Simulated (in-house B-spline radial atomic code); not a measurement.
**Xe: a fraction of an electron removed from 5p**

The exact energy is linear between whole electron numbers. How far does PW91 stray from that for Xe, with charge removed from 5p step by step?

Program: in-house B-spline radial atomic code version 1. Level of theory: scalar-relativistic (spin-free one-electron X2C) PW91, spin-polarised, spherical fractional occupations, Fermi nucleus, basis-set limit. These are calculated values, not measurements, unless marked.

**What was measured.**

From NIST Atomic Spectra Database: ionisation energy of Xe 12.1298 eV.

The results are compared with them further down.

### 1 What is computed

```
element       : xenon (Z = 54)
charge        : 0
electrons     : 54
configuration : [Kr] 4d10 5s2 5p6
Hamiltonian   : scalar-relativistic (X2C)
nucleus       : Fermi, rms radius 4.786 fm
```

The outer shells:

[Kr] 4d10 5s2 5p6
```
[Kr] core
4d [↑↓][↑↓][↑↓][↑↓][↑↓]
5s [↑↓]
5p [↑↓][↑↓][↑↓]
```

Where spins are not typed, each open shell is filled with up spins first.

### 2 The start, at fraction 0

Settings, as recorded:

```ini
Z = 54
electrons = 54.0
configuration = [Kr] 4d10 5s2 5p6
hamiltonian = x2c
method = pw91,pw91
spin_polarised = True
nucleus = fermi
rms_radius = 4.7859
mass_number = 132
atomic_mass = 131.90415508346
speed_of_light = 137.035999084
```

Main fields of the result record, rounded:

```text
status: converged
scf [iteration, energy, orbital gradient]:
  - [1, -7443.5735314, 0.463]
  - [2, -7444.06018685, 0.277]
  - [3, -7447.12963249, 0.0198]
  - [4, -7447.1487839, 0.00399]
  - [5, -7447.1493378, 0.00176]
  - [6, -7447.14945678, 0.000184]
  - [7, -7447.1494571, 3e-05]
  - [8, -7447.14945714, 1e-05]
  - [9, -7447.14945715, 2.48e-06]
  - [10, -7447.14945715, 9.32e-08]
energy [hartree]: {"total": -7447.14945715, "kinetic": 7913.26926485, "nuclear": -18111.3839929, "coulomb": 2940.4718542, "xc": -189.50658332}
orbitals [hartree, bohr; up spins, the down spins are equal]:
  - ["name", "occ", "eps", "<r>", "<r^2>", "<1/r>", "r_max"]
  - ["1s up", 1.0, -1260.7006, 0.026036, 0.0009293, 61.166, 0.016414]
  - ["2s up", 1.0, -196.22039, 0.11407, 0.015409, 13.942, 0.096866]
  - ["2p up", 3.0, -176.23745, 0.099979, 0.012217, 12.803, 0.07745]
  - ["3s up", 1.0, -40.143776, 0.30616, 0.10727, 4.9285, 0.27915]
  - ["3p up", 3.0, -33.671514, 0.30408, 0.10733, 4.5808, 0.27287]
  - ["3d up", 5.0, -23.992954, 0.28092, 0.093324, 4.3123, 0.2259]
  - ["4s up", 1.0, -7.2452979, 0.71687, 0.58056, 1.9829, 0.66154]
  - ["4p up", 3.0, -5.1914922, 0.76469, 0.66609, 1.7981, 0.69346]
  - ["4d up", 5.0, -2.182236, 0.87719, 0.89891, 1.5135, 0.74853]
  - ["5s up", 1.0, -0.72678369, 1.8612, 3.9246, 0.70801, 1.6245]
  - ["5p up", 3.0, -0.30443812, 2.3123, 6.1804, 0.56251, 1.9102]
sum_r [bohr^k]: {"-1": 342.1766, "1": 38.51635, "2": 60.97605}
```

It took 0.18 s on 1 thread, shared host.

### 3 0.01 electron removed from 5p

The settings differ from step 2 so:

```diff
@@ -1,4 +1,4 @@
 Z = 54
-electrons = 54.0
-configuration = [Kr] 4d10 5s2 5p6
+electrons = 53.99
+configuration = [Kr] 4d10 5s2 5p5.99
 hamiltonian = x2c
```

Results of the run:

```text
status: converged
iterations: 10
energy [hartree]: {"total": -7447.14639811, "kinetic": 7913.26649346, "nuclear": -18111.1966648, "coulomb": 2940.28739492, "xc": -189.503621717}
orbitals [hartree, bohr; first row names the columns]:
  - ["name", "occ", "eps", "<r>"]
  - ["1s up", 1.0, -1260.7041, 0.026036]
  - ["1s down", 1.0, -1260.7041, 0.026036]
  - ["2s up", 1.0, -196.22386, 0.11407]
  - ["2s down", 1.0, -196.22386, 0.11407]
  - ["2p up", 3.0, -176.24092, 0.099979]
  - ["2p down", 3.0, -176.24091, 0.099979]
  - ["3s up", 1.0, -40.14724, 0.30616]
  - ["3s down", 1.0, -40.147228, 0.30616]
  - ["3p up", 3.0, -33.674978, 0.30408]
  - ["3p down", 3.0, -33.674965, 0.30408]
  - ["3d up", 5.0, -23.996418, 0.28092]
  - ["3d down", 5.0, -23.996406, 0.28092]
  - ["4s up", 1.0, -7.2487557, 0.71687]
  - ["4s down", 1.0, -7.248729, 0.71687]
  - ["4p up", 3.0, -5.1949489, 0.76469]
  - ["4p down", 3.0, -5.1949213, 0.76469]
  - ["4d up", 5.0, -2.1856928, 0.87719]
  - ["4d down", 5.0, -2.1856525, 0.87718]
  - ["5s up", 1.0, -0.73013227, 1.8609]
  - ["5s down", 1.0, -0.72991029, 1.8609]
  - ["5p up", 3.0, -0.30759145, 2.3108]
  - ["5p down", 2.99, -0.30736945, 2.311]
sum_r [bohr^k]: {"-1": 342.1732, "1": 38.48379, "2": 60.85728}
energy_minus_base [hartree]: 0.00305903195
```

Wall time 0.18 s (1 thread, shared host).

energy_minus_base is the energy less that of the reference run.

### 4 0.2 electron removed from 5p

The settings differ from step 3 so:

```diff
@@ -1,4 +1,4 @@
 Z = 54
-electrons = 53.99
-configuration = [Kr] 4d10 5s2 5p5.99
+electrons = 53.8
+configuration = [Kr] 4d10 5s2 5p5.8
 hamiltonian = x2c
```

Results of the run:

```text
status: converged
iterations: 9
energy [hartree]: {"total": -7447.08266212, "kinetic": 7913.20822405, "nuclear": -18107.5778416, "coulomb": 2936.73343166, "xc": -189.446476231}
orbitals [hartree, bohr; first row names the columns]:
  - ["name", "occ", "eps", "<r>"]
  - ["1s up", 1.0, -1260.7714, 0.026036]
  - ["1s down", 1.0, -1260.7711, 0.026036]
  - ["2s up", 1.0, -196.29083, 0.11407]
  - ["2s down", 1.0, -196.2907, 0.11407]
  - ["2p up", 3.0, -176.30797, 0.099979]
  - ["2p down", 3.0, -176.30774, 0.099979]
  - ["3s up", 1.0, -40.214115, 0.30616]
  - ["3s down", 1.0, -40.21388, 0.30616]
  - ["3p up", 3.0, -33.741872, 0.30408]
  - ["3p down", 3.0, -33.741605, 0.30408]
  - ["3d up", 5.0, -24.06331, 0.28092]
  - ["3d down", 5.0, -24.063055, 0.28092]
  - ["4s up", 1.0, -7.3154963, 0.71686]
  - ["4s down", 1.0, -7.3149515, 0.71686]
  - ["4p up", 3.0, -5.2616652, 0.76469]
  - ["4p down", 3.0, -5.2611033, 0.76466]
  - ["4d up", 5.0, -2.2524007, 0.87717]
  - ["4d down", 5.0, -2.2515777, 0.87694]
  - ["5s up", 1.0, -0.79459327, 1.8543]
  - ["5s down", 1.0, -0.7900584, 1.8541]
  - ["5p up", 3.0, -0.36830732, 2.2828]
  - ["5p down", 2.8, -0.36374909, 2.2859]
sum_r [bohr^k]: {"-1": 342.1062, "1": 37.87555, "2": 58.678}
energy_minus_base [hartree]: 0.0667950233
```

Wall time 0.16 s (1 thread, shared host).

### 5 0.31 electron removed from 5p

The settings differ from step 4 so:

```diff
@@ -1,4 +1,4 @@
 Z = 54
-electrons = 53.8
-configuration = [Kr] 4d10 5s2 5p5.8
+electrons = 53.69
+configuration = [Kr] 4d10 5s2 5p5.69
 hamiltonian = x2c
```

Results of the run:

```text
status: converged
iterations: 9
energy [hartree]: {"total": -7447.04082684, "kinetic": 7913.16966565, "nuclear": -18105.4325752, "coulomb": 2934.63476366, "xc": -189.412680918}
orbitals [hartree, bohr; first row names the columns]:
  - ["name", "occ", "eps", "<r>"]
  - ["1s up", 1.0, -1260.8112, 0.026036]
  - ["1s down", 1.0, -1260.8108, 0.026036]
  - ["2s up", 1.0, -196.33051, 0.11407]
  - ["2s down", 1.0, -196.33031, 0.11407]
  - ["2p up", 3.0, -176.3477, 0.099979]
  - ["2p down", 3.0, -176.34735, 0.099979]
  - ["3s up", 1.0, -40.253732, 0.30616]
  - ["3s down", 1.0, -40.253365, 0.30616]
  - ["3p up", 3.0, -33.7815, 0.30408]
  - ["3p down", 3.0, -33.781082, 0.30408]
  - ["3d up", 5.0, -24.102938, 0.28092]
  - ["3d down", 5.0, -24.102538, 0.28092]
  - ["4s up", 1.0, -7.3550138, 0.71686]
  - ["4s down", 1.0, -7.3541596, 0.71685]
  - ["4p up", 3.0, -5.3011657, 0.76468]
  - ["4p down", 3.0, -5.3002842, 0.76464]
  - ["4d up", 5.0, -2.291887, 0.87715]
  - ["4d down", 5.0, -2.2905951, 0.8768]
  - ["5s up", 1.0, -0.83261535, 1.8504]
  - ["5s down", 1.0, -0.82549743, 1.85]
  - ["5p up", 3.0, -0.40413236, 2.2674]
  - ["5p down", 2.69, -0.3969583, 2.2719]
sum_r [bohr^k]: {"-1": 342.0665, "1": 37.53175, "2": 57.47802}
energy_minus_base [hartree]: 0.108630302
```

Run time: 0.16 s. Hardware: 1 thread, shared host.

### 6 0.45 electron removed from 5p

The settings differ from step 5 so:

```diff
@@ -1,4 +1,4 @@
 Z = 54
-electrons = 53.69
-configuration = [Kr] 4d10 5s2 5p5.69
+electrons = 53.55
+configuration = [Kr] 4d10 5s2 5p5.55
 hamiltonian = x2c
```

Results of the run:

```text
status: converged
iterations: 9
energy [hartree]: {"total": -7446.9822616, "kinetic": 7913.11528058, "nuclear": -18102.6508534, "coulomb": 2931.92228901, "xc": -189.368977796}
orbitals [hartree, bohr; first row names the columns]:
  - ["name", "occ", "eps", "<r>"]
  - ["1s up", 1.0, -1260.863, 0.026036]
  - ["1s down", 1.0, -1260.8623, 0.026036]
  - ["2s up", 1.0, -196.38195, 0.11407]
  - ["2s down", 1.0, -196.38165, 0.11407]
  - ["2p up", 3.0, -176.39921, 0.099979]
  - ["2p down", 3.0, -176.39868, 0.099979]
  - ["3s up", 1.0, -40.305073, 0.30616]
  - ["3s down", 1.0, -40.304532, 0.30616]
  - ["3p up", 3.0, -33.832856, 0.30408]
  - ["3p down", 3.0, -33.832241, 0.30408]
  - ["3d up", 5.0, -24.154293, 0.28092]
  - ["3d down", 5.0, -24.153705, 0.28092]
  - ["4s up", 1.0, -7.4062026, 0.71685]
  - ["4s down", 1.0, -7.4049442, 0.71684]
  - ["4p up", 3.0, -5.3523295, 0.76468]
  - ["4p down", 3.0, -5.3510299, 0.76461]
  - ["4d up", 5.0, -2.3430225, 0.87712]
  - ["4d down", 5.0, -2.3411163, 0.8766]
  - ["5s up", 1.0, -0.88171628, 1.8453]
  - ["5s down", 1.0, -0.87121428, 1.8447]
  - ["5p up", 3.0, -0.45040939, 2.2487]
  - ["5p down", 2.55, -0.43978997, 2.2548]
sum_r [bohr^k]: {"-1": 342.015, "1": 37.1023, "2": 56.00899}
energy_minus_base [hartree]: 0.167195545
```

Run time: 0.16 s. Hardware: 1 thread, shared host.

### 7 0.5 electron removed from 5p

The settings differ from step 6 so:

```diff
@@ -1,4 +1,4 @@
 Z = 54
-electrons = 53.55
-configuration = [Kr] 4d10 5s2 5p5.55
+electrons = 53.5
+configuration = [Kr] 4d10 5s2 5p5.5
 hamiltonian = x2c
```

Results of the run:

```text
status: converged
iterations: 9
energy [hartree]: {"total": -7446.95988637, "kinetic": 7913.09440343, "nuclear": -18101.643773, "coulomb": 2930.94267699, "xc": -189.353193745}
orbitals [hartree, bohr; first row names the columns]:
  - ["name", "occ", "eps", "<r>"]
  - ["1s up", 1.0, -1260.8817, 0.026036]
  - ["1s down", 1.0, -1260.881, 0.026036]
  - ["2s up", 1.0, -196.40057, 0.11407]
  - ["2s down", 1.0, -196.40023, 0.11407]
  - ["2p up", 3.0, -176.41785, 0.099979]
  - ["2p down", 3.0, -176.41726, 0.099979]
  - ["3s up", 1.0, -40.323651, 0.30616]
  - ["3s down", 1.0, -40.323048, 0.30616]
  - ["3p up", 3.0, -33.85144, 0.30408]
  - ["3p down", 3.0, -33.850753, 0.30408]
  - ["3d up", 5.0, -24.172877, 0.28092]
  - ["3d down", 5.0, -24.17222, 0.28092]
  - ["4s up", 1.0, -7.4247203, 0.71685]
  - ["4s down", 1.0, -7.4233148, 0.71684]
  - ["4p up", 3.0, -5.3708374, 0.76467]
  - ["4p down", 3.0, -5.3693854, 0.7646]
  - ["4d up", 5.0, -2.3615176, 0.87711]
  - ["4d down", 5.0, -2.3593871, 0.87652]
  - ["5s up", 1.0, -0.8994389, 1.8435]
  - ["5s down", 1.0, -0.88770109, 1.8428]
  - ["5p up", 3.0, -0.46711644, 2.2423]
  - ["5p down", 2.5, -0.45523414, 2.2488]
sum_r [bohr^k]: {"-1": 341.9963, "1": 36.95099, "2": 55.49901}
energy_minus_base [hartree]: 0.18957078
```

Wall time 0.18 s (1 thread, shared host).

### 8 0.72 electron removed from 5p

The settings differ from step 7 so:

```diff
@@ -1,4 +1,4 @@
 Z = 54
-electrons = 53.5
-configuration = [Kr] 4d10 5s2 5p5.5
+electrons = 53.28
+configuration = [Kr] 4d10 5s2 5p5.28
 hamiltonian = x2c
```

Results of the run:

```text
status: converged
iterations: 9
energy [hartree]: {"total": -7446.85218952, "kinetic": 7912.99332555, "nuclear": -18097.1300398, "coulomb": 2926.56726242, "xc": -189.28273766}
orbitals [hartree, bohr; first row names the columns]:
  - ["name", "occ", "eps", "<r>"]
  - ["1s up", 1.0, -1260.9656, 0.026036]
  - ["1s down", 1.0, -1260.9646, 0.026036]
  - ["2s up", 1.0, -196.48397, 0.11407]
  - ["2s down", 1.0, -196.48348, 0.11407]
  - ["2p up", 3.0, -176.50137, 0.099979]
  - ["2p down", 3.0, -176.5005, 0.099979]
  - ["3s up", 1.0, -40.406869, 0.30616]
  - ["3s down", 1.0, -40.40598, 0.30616]
  - ["3p up", 3.0, -33.934683, 0.30408]
  - ["3p down", 3.0, -33.933671, 0.30408]
  - ["3d up", 5.0, -24.25612, 0.28092]
  - ["3d down", 5.0, -24.255153, 0.28092]
  - ["4s up", 1.0, -7.5076258, 0.71684]
  - ["4s down", 1.0, -7.5055542, 0.71682]
  - ["4p up", 3.0, -5.4536938, 0.76466]
  - ["4p down", 3.0, -5.4515508, 0.76454]
  - ["4d up", 5.0, -2.4442996, 0.87704]
  - ["4d down", 5.0, -2.4411501, 0.87617]
  - ["5s up", 1.0, -0.97854016, 1.8354]
  - ["5s down", 1.0, -0.9611858, 1.8344]
  - ["5p up", 3.0, -0.54170882, 2.2149]
  - ["5p down", 2.28, -0.52405917, 2.2234]
sum_r [bohr^k]: {"-1": 341.9128, "1": 36.29736, "2": 53.33871}
energy_minus_base [hartree]: 0.297267623
```

It took 0.17 s on 1 thread, shared host.

### 9 0.83 electron removed from 5p

The settings differ from step 8 so:

```diff
@@ -1,4 +1,4 @@
 Z = 54
-electrons = 53.28
-configuration = [Kr] 4d10 5s2 5p5.28
+electrons = 53.17
+configuration = [Kr] 4d10 5s2 5p5.17
 hamiltonian = x2c
```

Results of the run:

```text
status: converged
iterations: 9
energy [hartree]: {"total": -7446.79262547, "kinetic": 7912.93707995, "nuclear": -18094.8239773, "coulomb": 2924.3412164, "xc": -189.246944507}
orbitals [hartree, bohr; first row names the columns]:
  - ["name", "occ", "eps", "<r>"]
  - ["1s up", 1.0, -1261.0085, 0.026036]
  - ["1s down", 1.0, -1261.0073, 0.026036]
  - ["2s up", 1.0, -196.52656, 0.11407]
  - ["2s down", 1.0, -196.52599, 0.11407]
  - ["2p up", 3.0, -176.54402, 0.099979]
  - ["2p down", 3.0, -176.54301, 0.099979]
  - ["3s up", 1.0, -40.449352, 0.30616]
  - ["3s down", 1.0, -40.448316, 0.30616]
  - ["3p up", 3.0, -33.97718, 0.30408]
  - ["3p down", 3.0, -33.975999, 0.30408]
  - ["3d up", 5.0, -24.298617, 0.28092]
  - ["3d down", 5.0, -24.297489, 0.28092]
  - ["4s up", 1.0, -7.5499258, 0.71683]
  - ["4s down", 1.0, -7.5475097, 0.71681]
  - ["4p up", 3.0, -5.4959658, 0.76465]
  - ["4p down", 3.0, -5.4934645, 0.76451]
  - ["4d up", 5.0, -2.4865234, 0.87699]
  - ["4d down", 5.0, -2.4828441, 0.87598]
  - ["5s up", 1.0, -1.0187536, 1.8313]
  - ["5s down", 1.0, -0.99847626, 1.83]
  - ["5p up", 3.0, -0.57964486, 2.2019]
  - ["5p down", 2.17, -0.55897775, 2.2112]
sum_r [bohr^k]: {"-1": 341.8701, "1": 35.97748, "2": 52.30569}
energy_minus_base [hartree]: 0.356831675
```

Wall time 0.18 s (1 thread, shared host).

### 10 0.99 electron removed from 5p

The settings differ from step 9 so:

```diff
@@ -1,4 +1,4 @@
 Z = 54
-electrons = 53.17
-configuration = [Kr] 4d10 5s2 5p5.17
+electrons = 53.01
+configuration = [Kr] 4d10 5s2 5p5.01
 hamiltonian = x2c
```

Results of the run:

```text
status: converged
iterations: 9
energy [hartree]: {"total": -7446.69908933, "kinetic": 7912.84836874, "nuclear": -18091.4129275, "coulomb": 2921.0597521, "xc": -189.194282707}
orbitals [hartree, bohr; first row names the columns]:
  - ["name", "occ", "eps", "<r>"]
  - ["1s up", 1.0, -1261.0719, 0.026036]
  - ["1s down", 1.0, -1261.0704, 0.026036]
  - ["2s up", 1.0, -196.58953, 0.11407]
  - ["2s down", 1.0, -196.58884, 0.11407]
  - ["2p up", 3.0, -176.60708, 0.099979]
  - ["2p down", 3.0, -176.60586, 0.099979]
  - ["3s up", 1.0, -40.512153, 0.30616]
  - ["3s down", 1.0, -40.510896, 0.30616]
  - ["3p up", 3.0, -34.04, 0.30408]
  - ["3p down", 3.0, -34.038569, 0.30408]
  - ["3d up", 5.0, -24.361438, 0.28092]
  - ["3d down", 5.0, -24.360071, 0.28092]
  - ["4s up", 1.0, -7.6124269, 0.71681]
  - ["4s down", 1.0, -7.6094955, 0.71679]
  - ["4p up", 3.0, -5.5584217, 0.76463]
  - ["4p down", 3.0, -5.5553834, 0.76447]
  - ["4d up", 5.0, -2.5488961, 0.87692]
  - ["4d down", 5.0, -2.5444205, 0.87569]
  - ["5s up", 1.0, -1.0780031, 1.8254]
  - ["5s down", 1.0, -1.0533289, 1.8237]
  - ["5p up", 3.0, -0.63555667, 2.1837]
  - ["5p down", 2.01, -0.6103329, 2.1939]
sum_r [bohr^k]: {"-1": 341.807, "1": 35.51987, "2": 50.85392}
energy_minus_base [hartree]: 0.450367819
```

Run time: 0.17 s. Hardware: 1 thread, shared host.

### 11 1 electron removed from 5p

The settings differ from step 10 so:

```diff
@@ -1,4 +1,4 @@
 Z = 54
-electrons = 53.01
-configuration = [Kr] 4d10 5s2 5p5.01
+electrons = 53.0
+configuration = [Kr] 4d10 5s2 5p5
 hamiltonian = x2c
```

Results of the run:

```text
status: converged
iterations: 9
energy [hartree]: {"total": -7446.69296985, "kinetic": 7912.84255046, "nuclear": -18091.1975394, "coulomb": 2920.85298847, "xc": -189.190969381}
orbitals [hartree, bohr; first row names the columns]:
  - ["name", "occ", "eps", "<r>"]
  - ["1s up", 1.0, -1261.0759, 0.026036]
  - ["1s down", 1.0, -1261.0744, 0.026036]
  - ["2s up", 1.0, -196.59351, 0.11407]
  - ["2s down", 1.0, -196.5928, 0.11407]
  - ["2p up", 3.0, -176.61106, 0.099979]
  - ["2p down", 3.0, -176.60983, 0.099979]
  - ["3s up", 1.0, -40.516117, 0.30616]
  - ["3s down", 1.0, -40.514846, 0.30616]
  - ["3p up", 3.0, -34.043965, 0.30408]
  - ["3p down", 3.0, -34.042518, 0.30408]
  - ["3d up", 5.0, -24.365403, 0.28092]
  - ["3d down", 5.0, -24.364022, 0.28092]
  - ["4s up", 1.0, -7.6163708, 0.71681]
  - ["4s down", 1.0, -7.6134066, 0.71679]
  - ["4p up", 3.0, -5.5623626, 0.76463]
  - ["4p down", 3.0, -5.5592901, 0.76446]
  - ["4d up", 5.0, -2.5528313, 0.87691]
  - ["4d down", 5.0, -2.5483049, 0.87567]
  - ["5s up", 1.0, -1.0817353, 1.825]
  - ["5s down", 1.0, -1.0567804, 1.8233]
  - ["5p up", 3.0, -0.63907936, 2.1825]
  - ["5p down", 2.0, -0.61356399, 2.1929]
sum_r [bohr^k]: {"-1": 341.803, "1": 35.49156, "2": 50.76507}
energy_minus_base [hartree]: 0.4564873
```

Run time: 0.18 s. Hardware: 1 thread, shared host.

### 12 Energy against the fraction

| fraction | energy change (eV) | less the straight line (eV) | level 5p down (eV) | sum of <r²> (bohr²) |
| --- | --- | --- | --- | --- |
| 0 | 0.0000 | 0.0000 | -8.284 | 60.976 |
| 0.01 | 0.0832 | -0.0410 | -8.364 | 60.857 |
| 0.2 | 1.8176 | -0.6667 | -9.898 | 58.678 |
| 0.31 | 2.9560 | -0.8947 | -10.802 | 57.478 |
| 0.45 | 4.5496 | -1.0401 | -11.967 | 56.009 |
| 0.5 | 5.1585 | -1.0523 | -12.388 | 55.499 |
| 0.72 | 8.0891 | -0.8545 | -14.260 | 53.339 |
| 0.83 | 9.7099 | -0.6001 | -15.211 | 52.306 |
| 0.99 | 12.2551 | -0.0423 | -16.608 | 50.854 |
| 1 | 12.4217 | 0.0000 | -16.696 | 50.765 |

**Reading.** From fraction 0 to 1 the energy changes by 12.422 eV. It sags under the straight line by up to 1.05 eV (at 0.5); exact theory is straight between whole electron numbers, so this convex bend is an error (delocalisation) that favours fractional charges. Slater's transition state, the slope from the orbital energy at fraction 0.5 (Janak's theorem), gives 12.388 eV for the whole step. The tabulated ionisation energy is 12.1298 ± 1.5e-06 eV (measured; NIST Atomic Spectra Database), so the whole step is off by +0.29 eV, and minus the highest level at fraction 0 (8.284 eV) by -3.85 eV. Spin-orbit coupling is left out.
